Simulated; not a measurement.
# TiRh: varying the input, part 2 of 2

The task: vary one input for TiRh at random, run each variation, and where one fails, undo its changes one group at a time.

DFT PBE, scalar-relativistic, plane waves, PAW for the reference; the trials change it, as their inputs show. The steps go on from the part before.

These settings were drawn at random to show what each does; none of the numbers is a converged property of the crystal.

The input of step 2, to which the differences refer:

```yaml
crystal:
  lattice:
    - [3.115202, 0.0, 0.0]
    - [0.0, 3.115202, 0.0]
    - [0.0, 0.0, 3.115202]
  atoms:
    - { symbol: Ti, position: [0.5, 0.5, 0.5] }
    - { symbol: Rh, position: [0.0, 0.0, 0.0] }
basis:
  ecutwfc: 420
kpoints:
  mp_grid: { grid: [6, 6, 6] }
hamiltonian:
  xc: pbe
scf:
  occupations: { method: gaussian, width: 0.1 }
output:
  forces: true
  stress: true
  eigenvalues: true
```

## (8) Trial 5, with the SCF limits set back

input.yaml

```yaml
crystal:
  lattice:
    - [3.115202, 0.0, 0.0]
    - [0.0, 3.115202, 0.0]
    - [0.0, 0.0, 3.115202]
  atoms:
    - { symbol: Ti, position: [0.5, 0.5, 0.5] }
    - { symbol: Rh, position: [0.0, 0.0, 0.0] }
  symmetry: { detect: false }
basis:
  ecutwfc: 420
kpoints:
  mp_grid: { kspacing: 1.4 }
hamiltonian:
  xc: pbe
  hubbard: { sites: [{ species: Rh, l: d, u_eff: 0.55 }] }
scf:
  occupations: { method: tetrahedron, width: 0.05 }
  mixing: { beta: 0.48, ndim: 2, preconditioner: kerker }
  initial_density: { chi_scale: 0, normalization: atom }
  max_iter: 59
output:
  forces: true
  stress: true
  eigenvalues: true
```

On the command line:

```console
$ dft run input.yaml --threads 1 --pin off --max-ram 1331MiB --backend cpu --events-out ev --progress --plain --runs-dir out
```

The program printed, shortened:

```text
Warning: output.forces, output.stress, relax.cell or npt_langevin: where a Kohn–Sham band that disperses or a degenerate level is filled in part under the method tetrahedron, the forces or the stress that this run publishes need not agree with its energy (scf.occupations.method in the [...]
Warning: scf.occupations.width is set but nothing reads it: it is the width of a smearing, and this deck's scf.occupations.method fills the bands without one; leave width out of the next deck (a restart compares it), or set method to a smearing (fermi_dirac, gaussian, methfessel_paxton, cold)
Warning: RAYON_NUM_THREADS=1 ignored (pool sized by the plan → 1); use --threads N
Ti: projections on atomic orbitals take those of the free atom [Ne] 3s2 3p6 3d2 4s2, of charge +0.00 (hamiltonian.pseudopotentials.projection_atoms); the dataset's partial waves leave at most 4.1e-7 of an orbital's norm unspanned inside its sphere
Rh: projections on atomic orbitals take those of the free atom [Ar 3d10] 4s2 4p6 4d8 5s1, of charge +0.00 (hamiltonian.pseudopotentials.projection_atoms); the dataset's partial waves leave at most 8.9e-6 of an orbital's norm unspanned inside its sphere
[...]
Bands: 23, of which v1, the nominal top of the filled ones, is band 15 counted from 1 (14 counted from 0)
Symmetry: 1 space group operations
k-points: 8
[...]
SCF iter   1: F=—  HF=-8902.727891 eV  |F-HF|=—  |Δ(HF+E_count)|=         —  Δρ=1.02e-1  dr2=3.13e0  ethr=3.10e-3  ⟨swp⟩=4.0  Hψ=720  notcnv=0
[...]
SCF iter  15: F=-8902.205675 eV  HF=-8902.205675 eV  |F-HF|=5.68e-10  |Δ(HF+E_count)|=   7.41e-6  Δρ=4.83e-6  dr2=5.99e-9  ethr=3.45e-10  ⟨swp⟩=2.1  Hψ=547  notcnv=0
[...]
SCF converged after 15 iterations
Stability not checked: this state was not tested for a lower state beside it, because cold or Methfessel-Paxton smearing, or corrected tetrahedra, fill the levels in a way that the test cannot read (fill_not_monotonic; see scf.lower_state_search)
Free energy (F): -8902.205675 eV
[...]
E sigma→0 (E₀):  -8902.205675 eV
Entropy (-TS):   -0.146245 eV (-73.122 meV/atom)
Fermi energy:    18.257318 eV
[...]
--- Forces (eV/Å), atoms counted from 1 ---
  atom   1  Ti    -0.00000000     0.00000001    -0.00000000
  atom   2  Rh     0.00000000    -0.00000001     0.00000001
[...]
--- Stress (GPa, compression-positive) ---
        4.408894       0.000001       0.000000
        0.000001       4.408895      -0.000001
        0.000000      -0.000001       4.408894
  P = ⅓ Tr σ = 4.4089 GPa (44.089 kbar)
--- Band table (eV; the first three rows and the last of 8) ---
[... band rows left out ...]
[...]
Occupation matrices written to <dir>
```

Run time: 4.4 s. Hardware: 1 thread of an x86-64 CPU, shared host; peak memory 0.3 GiB.

The run converges in 15 SCF iterations on 8 irreducible k-points: pressure 4.41 GPa, no gap on the mesh. It warns that the count of filled bands differs between k-points; that forces and stress under tetrahedra may miss the energy's slope. Under a U the state reached may not be the lowest.

## (9) Trial 6

input.yaml

```yaml
crystal:
  lattice:
    - [3.115202, 0.0, 0.0]
    - [0.0, 3.115202, 0.0]
    - [0.0, 0.0, 3.115202]
  atoms:
    - { symbol: Ti, position: [0.5, 0.5, 0.5] }
    - { symbol: Rh, position: [0.0, 0.0, 0.0] }
  symmetry: { detect: true }
basis:
  ecutwfc: 590
kpoints:
  mp_grid: { grid: [2, 2, 2] }
  band_path: { path: [[0, 0, 0], [0.5, 0, 0], [0.5, 0.5, 0.5]], npoints: 4 }
hamiltonian:
  xc: pbesol
scf:
  occupations: { method: tetrahedron_uncorrected }
output:
  forces: true
  stress: true
  eigenvalues: true
```

On the command line:

```console
$ dft run input.yaml --threads 1 --pin off --max-ram 1331MiB --backend cpu --events-out ev --progress --plain --runs-dir out
```

The program printed, shortened:

```text
Warning: RAYON_NUM_THREADS=1 ignored (pool sized by the plan → 1); use --threads N
band count auto-derived: 23 (N_el = 29.0; filled up to band 15; 19 by the electrons, moments and atoms)
[...]
Pseudopotentials: kind: paw
Pseudopotential: Ti, paw, valence charge 12, recommended cutoff 420 eV (normal), Ti.paw
Pseudopotential: Rh, paw, valence charge 17, recommended cutoff 420 eV (normal), Rh.paw
Functional definition: PBEsol
[...]
Crystal: 2 atoms, lattice volume = 30.231 Å³
Basis set: ecut = 590 eV, 1021 PW (Γ), exchange–correlation on 50×50×50 points (8 copies of the dense FFT grid, shifted against one another)
Bands: 23, of which v1, the nominal top of the filled ones, is band 15 counted from 1 (14 counted from 0)
Symmetry: 48 space group operations
Space group: Pm-3m (ITA 221), of the structure as read, at distance tolerance 3.1e-5 Å
k-points: 4 of 8
[...]
SCF iter   1: F=—  HF=-8812.058626 eV  |F-HF|=—  |Δ(HF+E_count)|=         —  Δρ=1.82e-2  dr2=9.54e-2  ethr=1.77e-3  ⟨swp⟩=5.0  Hψ=371  notcnv=0
[...]
SCF iter   8: F=-8812.022728 eV  HF=-8812.022728 eV  |F-HF|=7.57e-10  |Δ(HF+E_count)|=   2.46e-5  Δρ=2.10e-6  dr2=7.46e-10  ethr=3.45e-10  ⟨swp⟩=5.2  Hψ=289  notcnv=0
[...]
NSCF: frozen V_eff on 9 k-points
SCF converged after 8 iterations
Free energy (F): -8812.022728 eV
[...]
E sigma→0 (E₀):  -8812.022728 eV
Entropy (-TS):   -0.197001 eV (-98.500 meV/atom)
Fermi energy:    18.078589 eV
[...]
--- Forces (eV/Å), atoms counted from 1 ---
  atom   1  Ti    -0.00000000     0.00000000    -0.00000000
  atom   2  Rh    -0.00000000    -0.00000000     0.00000000
[...]
--- Stress (GPa, compression-positive) ---
        3.337816      -0.000000      -0.000000
        0.000000       3.337816       0.000000
        0.000000       0.000000       3.337816
  P = ⅓ Tr σ = 3.3378 GPa (33.378 kbar)
--- Band table (eV) ---
[... band rows left out ...]
[...]
```

Run time: 2.6 s. Hardware: 1 thread of an x86-64 CPU, shared host; peak memory 0.29 GiB.

The run converges in 8 SCF iterations on 4 irreducible k-points: pressure 3.34 GPa, no gap on the mesh.

## (10) Summary of the trials

This closing draws on all 2 parts.

```
trial                                                                                              keys drawn  first outcome        set back  last run, energy against the reference (per atom)  its CPU time
    1              the Hubbard term, the band count, the wavefunction cutoff, the occupations, the functional      converged            none                                                n/a         4.6 s
    2  the dispersion correction, the SCF limits, the k-points, the mixing, the spin settings, the functional      converged            none                                                n/a         2.8 s
    3                                                                                         the occupations      converged            none                                           1.76 meV         2.2 s
    4                                            the SCF limits, the k-points, the mixing, the density cutoff      converged            none                                           30.5 meV         1.9 s
    5          the Hubbard term, the SCF limits, the k-points, the mixing, the occupations, the symmetry keys  not converged  the SCF limits                                                n/a         4.1 s
    6     the wavefunction cutoff, the k-points, the occupations, the symmetry keys, the task, the functional      converged            none                                                n/a         2.3 s
```

Of the 6 drawn inputs in this table 5 converged at once. Energies (at zero smearing) are compared only where functional, U, dispersion, potentials, charge, fields and number of atoms are the reference's. Settings here are deliberately varied, not converged.
